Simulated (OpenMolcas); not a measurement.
# Pt⁵⁺ among point charges: CASSCF and CASPT2 levels and susceptibility, part 2 of 2

Aim: the splitting of the states of Pt⁵⁺ in the field of 2 point charges, its lowest levels with spin-orbit coupling and its magnetic susceptibility.

OpenMolcas 26.06; ANO-RCC-VTZP, DKH2, active space 5 electrons in 5 orbitals (5d), orbitals: per spin and parity. Surroundings: 2 point charges of -1.5 e arranged as a linear pair (D∞h), 1.94 Å from the ion. The steps go on from the part before.

### 7 CASPT2: IPEA 0.25, imaginary shift 0.1 (closed shells correlated: 5s 5p)

Contents of a.inp:

```
>>> COPY JOB001 $Project.JobIph
&CASPT2
Multistate=1 1
Frozen=14 16
IPEA=0.25
Imaginary=0.1
MaxIter=60
WThr=0.0 0.3 0.05
PrWF=0.5
NoMix
>>> COPY JOB002 $Project.JobIph
&CASPT2
Multistate=24 1 2 3 4 5 6 7 8 9 10 11 12 13 14 15 16 17 18 19 20 21 22
23 24
NoMult
Frozen=14 16
IPEA=0.25
Imaginary=0.1
MaxIter=60
WThr=0.0 0.3 0.05
PrWF=0.5
NoMix
>>> COPY JOB003 $Project.JobIph
&CASPT2
Multistate=75 1 2 3 4 5 6 7 8 9 10 11 12 13 14 15 16 17 18 19 20 21 22
23 24 25 26 27 28 29 30 31 32 33 34 35 36 37 38 39 40 41 42 43 44 45 46
47 48 49 50 51 52 53 54 55 56 57 58 59 60 61 62 63 64 65 66 67 68 69 70
71 72 73 74 75
NoMult
Frozen=14 16
IPEA=0.25
Imaginary=0.1
MaxIter=60
WThr=0.0 0.3 0.05
PrWF=0.5
NoMix
```

The program printed:

```text
Orbital specifications:
      -----------------------

      Symmetry species                           1   2
                                                ag  au
      Frozen orbitals                           14  16
      Inactive orbitals                          1   3
      Active orbitals                            5   0
      Secondary orbitals                        22  23
      Deleted orbitals                           0   0
      Number of basis functions                 42  42
Type of calculation                        SS-CASPT2
      Fock operator                              state-specific
      IPEA shift                                 0.25
      Real shift                                 0.00
      Imaginary shift                            0.10
      The input orbitals will be transformed to quasi-canonical
Reference energy:      -18394.4319858042
      E2 (Non-variational):      -0.2876332362
      Shift correction:          -0.0000695569
      E2 (Variational):          -0.2877027930
      Total energy:          -18394.7196885973
      Residual norm:              0.0000000878
      Reference weight:           0.95989
      Contributions to the CASPT2 correlation energy
      Active & Virtual Only:         -0.0522722591
      One Inactive Excited:          -0.1524678000
      Two Inactive Excited:          -0.0828931771
::    CASPT2 Root  1     Total energy: -18394.71968860
Orbital specifications:
      -----------------------

      Symmetry species                           1   2
                                                ag  au
      Frozen orbitals                           14  16
      Inactive orbitals                          1   3
      Active orbitals                            5   0
      Secondary orbitals                        22  23
      Deleted orbitals                           0   0
      Number of basis functions                 42  42
Type of calculation                        SS-CASPT2
      Fock operator                              state-specific
      IPEA shift                                 0.25
      Real shift                                 0.00
      Imaginary shift                            0.10
      The input orbitals will be transformed to quasi-canonical
Reference energy:      -18394.3255469040
      E2 (Non-variational):      -0.3028125597
      Shift correction:          -0.0000813460
      E2 (Variational):          -0.3028939057
      Total energy:          -18394.6284408097
      Residual norm:              0.0000008483
      Reference weight:           0.95665
      Contributions to the CASPT2 correlation energy
      Active & Virtual Only:         -0.0656175109
      One Inactive Excited:          -0.1523393877
      Two Inactive Excited:          -0.0848556610
Reference energy:      -18394.3255469040
      E2 (Non-variational):      -0.3028536084
      Shift correction:          -0.0000810029
      E2 (Variational):          -0.3029346113
      Total energy:          -18394.6284815153
      Residual norm:              0.0000008501
      Reference weight:           0.95666
      Contributions to the CASPT2 correlation energy
      Active & Virtual Only:         -0.0656005894
      One Inactive Excited:          -0.1523973683
      Two Inactive Excited:          -0.0848556507
::    CASPT2 Root  1     Total energy: -18394.62844081
::    CASPT2 Root  2     Total energy: -18394.62848152
::    CASPT2 Root  3     Total energy: -18394.61423061
::    CASPT2 Root  4     Total energy: -18394.61423061
::    CASPT2 Root  5     Total energy: -18394.60967474
::    CASPT2 Root  6     Total energy: -18394.60967473
::    CASPT2 Root  7     Total energy: -18394.60862624
::    CASPT2 Root  8     Total energy: -18394.60862624
::    CASPT2 Root  9     Total energy: -18394.60011061
::    CASPT2 Root 10     Total energy: -18394.59555893
::    CASPT2 Root 11     Total energy: -18394.59555942
::    CASPT2 Root 12     Total energy: -18394.58929909
::    CASPT2 Root 13     Total energy: -18394.58929944
::    CASPT2 Root 14     Total energy: -18394.57528297
::    CASPT2 Root 15     Total energy: -18394.56723541
::    CASPT2 Root 16     Total energy: -18394.54575666
::    CASPT2 Root 17     Total energy: -18394.54575667
::    CASPT2 Root 18     Total energy: -18394.52003803
::    CASPT2 Root 19     Total energy: -18394.50290820
::    CASPT2 Root 20     Total energy: -18394.50290819
::    CASPT2 Root 21     Total energy: -18394.50105828
::    CASPT2 Root 22     Total energy: -18394.50105828
::    CASPT2 Root 23     Total energy: -18394.47791916
::    CASPT2 Root 24     Total energy: -18394.47791997
Orbital specifications:
      -----------------------

      Symmetry species                           1   2
                                                ag  au
      Frozen orbitals                           14  16
      Inactive orbitals                          1   3
      Active orbitals                            5   0
      Secondary orbitals                        22  23
      Deleted orbitals                           0   0
      Number of basis functions                 42  42
Type of calculation                        SS-CASPT2
      Fock operator                              state-specific
      IPEA shift                                 0.25
      Real shift                                 0.00
      Imaginary shift                            0.10
      The input orbitals will be transformed to quasi-canonical
Reference energy:      -18394.2544370647
      E2 (Non-variational):      -0.3079189326
      Shift correction:          -0.0000841210
      E2 (Variational):          -0.3080030537
      Total energy:          -18394.5624401184
      Residual norm:              0.0000005541
      Reference weight:           0.95554
      Contributions to the CASPT2 correlation energy
      Active & Virtual Only:         -0.0676220003
      One Inactive Excited:          -0.1575280775
      Two Inactive Excited:          -0.0827688548
Reference energy:      -18394.2544370647
      E2 (Non-variational):      -0.3079208769
      Shift correction:          -0.0000841162
      E2 (Variational):          -0.3080049931
      Total energy:          -18394.5624420578
      Residual norm:              0.0000005542
      Reference weight:           0.95554
      Contributions to the CASPT2 correlation energy
      Active & Virtual Only:         -0.0676232921
      One Inactive Excited:          -0.1575281059
      Two Inactive Excited:          -0.0827694789
::    CASPT2 Root  1     Total energy: -18394.56244012
::    CASPT2 Root  2     Total energy: -18394.56244206
::    CASPT2 Root  3     Total energy: -18394.56153883
::    CASPT2 Root  4     Total energy: -18394.56153883
::    CASPT2 Root  5     Total energy: -18394.55903078
::    CASPT2 Root  6     Total energy: -18394.55466200
::    CASPT2 Root  7     Total energy: -18394.55460870
::    CASPT2 Root  8     Total energy: -18394.55257487
::    CASPT2 Root  9     Total energy: -18394.55257429
::    CASPT2 Root 10     Total energy: -18394.54996734
::    CASPT2 Root 11     Total energy: -18394.54996800
::    CASPT2 Root 12     Total energy: -18394.55336016
::    CASPT2 Root 13     Total energy: -18394.55336015
::    CASPT2 Root 14     Total energy: -18394.55140698
::    CASPT2 Root 15     Total energy: -18394.54616344
::    CASPT2 Root 16     Total energy: -18394.54616344
::    CASPT2 Root 17     Total energy: -18394.54067064
::    CASPT2 Root 18     Total energy: -18394.54067064
::    CASPT2 Root 19     Total energy: -18394.53908121
::    CASPT2 Root 20     Total energy: -18394.53908120
::    CASPT2 Root 21     Total energy: -18394.54305481
::    CASPT2 Root 22     Total energy: -18394.53706576
::    CASPT2 Root 23     Total energy: -18394.53706351
::    CASPT2 Root 24     Total energy: -18394.53491826
::    CASPT2 Root 25     Total energy: -18394.53485360
::    CASPT2 Root 26     Total energy: -18394.53513409
::    CASPT2 Root 27     Total energy: -18394.53514503
::    CASPT2 Root 28     Total energy: -18394.51809990
::    CASPT2 Root 29     Total energy: -18394.51809677
::    CASPT2 Root 30     Total energy: -18394.52401659
```

Time for this run: 27 s (1 thread, shared host).

SS-CASPT2: lowest energy less the reference's lowest, -0.2877 hartree; reference weights 0.946 to 0.960.

Spin-free states, with their symmetry labels:

```
 state  degeneracy  E (cm-1)  free-ion L (%)
6Sigma           1         0         S (100)
4Delta           2     20022          G (55)
  4Phi           2     23145          G (87)
   4Pi           2     24145          G (88)
   4Pi           2     24375          P (56)
4Sigma           1     26244          G (99)
4Gamma           2     27243         G (100)
4Delta           2     28617          D (60)
4Sigma           1     31693         P (100)
4Sigma           1     33460          D (99)
2Gamma           2     34512          I (48)
   2Pi           2     34710          I (72)
2Sigma           1     35260          I (84)
2Delta           2     36225          I (89)
2Delta           2     36505          D (32)
  2Phi           2     36677          I (82)
2Sigma           1     36934          F (77)
    2H           2     37249          I (82)
   2Pi           2     38084          F (25)
   4Pi           2     38174          D (43)
2Sigma           1     38767          D (80)
    2I           2     39290         I (100)
   2Pi           2     39639          F (58)
  2Phi           2     40081          H (38)
```

With spin-orbit coupling:

```
E (cm-1)  Degeneracy  2S+1                g
       0           2     6   0.00 0.00 9.27
    1020           2     6   0.00 0.00 5.69
    1470           2     6   1.92 5.76 5.76
   13420           2     4   0.00 0.00 6.29
   17960           2     4   0.00 0.00 9.48
   18530           2     4   0.00 0.00 3.19
   20010           2     4   0.00 0.00 3.22
   22120           2     4   0.85 2.55 2.55
   22650           2     4  0.00 0.00 11.34
   23450           2     4   0.00 0.00 6.89
   23800           2     4   0.16 1.78 1.78
   24170           2     4   0.00 0.00 8.34
   24610           2     4   0.00 0.00 5.21
   25680           2     4   1.55 2.34 2.34
   25840           2     4   0.00 0.00 3.95
   26080           2     4   0.82 2.28 2.28
   26870           2     4   0.00 0.00 1.86
   27440           2     4   0.00 0.00 6.58
   28220           2     4  0.00 0.00 13.19
   28910           2     4   0.00 0.00 3.73
   28960           2     4   0.00 0.00 3.67
   29480           2     4   1.26 1.73 1.73
   30030           2     4   0.00 0.00 4.36
   30280           2     4   1.34 4.88 4.88
```

Powder χT (cm³ K/mol): 2.69 at 2 K, 2.69 at 5 K, 2.70 at 10 K, 2.72 at 20 K, 2.76 at 50 K, 2.84 at 100 K, 2.91 at 150 K, 2.99 at 200 K, 3.06 at 250 K, 3.13 at 300 K.

### 8 The methods side by side

A. CASSCF
B. SS-CASPT2, IPEA 0.25, imaginary shift 0.1 (closed shells correlated: 5s 5p)

```csv
method,ground state,first gap with spin-orbit (cm-1),χT at 300 K
A,6Sigma,691.8,3.47
B,6Sigma,1016.8,3.13
```

### 9 Outcome

This closing draws on all 2 parts.

| quantity | value |
| --- | --- |
| method | SS-CASPT2, IPEA 0.25, imaginary shift 0.1 (closed shells correlated: 5s 5p) |
| spin-free ground state | 6Sigma, 1-fold in its orbital part |
| lowest level | 2-fold, g = 0.00, 0.00, 9.27 |
| next level | 1016.8 cm⁻¹ |
| χT at 300 K | 3.13 cm³ K/mol |
| effective moment at 300 K | 5.00 μB |

Cost by method:

| method | time of its own steps | time with the reference |
| --- | --- | --- |
| A. CASSCF | 37 s | 37 s |
| B. SS-CASPT2, IPEA 0.25, imaginary shift 0.1, +5s 5p | 27 s | 64 s |

Times are of one thread on a shared host.

The spin-free ground state (6Sigma) comes to 100 % from free-ion S terms and keeps the highest spin of the shell. χT at 300 K is 3.13, against 4.39 cm³ K/mol for the spin alone, so spin-orbit coupling lowers it. An active space of the d shell alone favours high spin; real ions in strong fields can be low spin. CASPT2 does not keep the components of a term degenerate, and the means are used. The field of point charges can differ much from that of real complexes. With metal d orbitals alone active, the gaps between spin states are rough; where two lie within a few thousand cm-1, their order is open. This is an electrostatic model: the charges have no orbitals.

Run times: of two timed runs behind this, the shorter took 27 s of wall time and the longer 37 s, on one thread (processor not recorded).
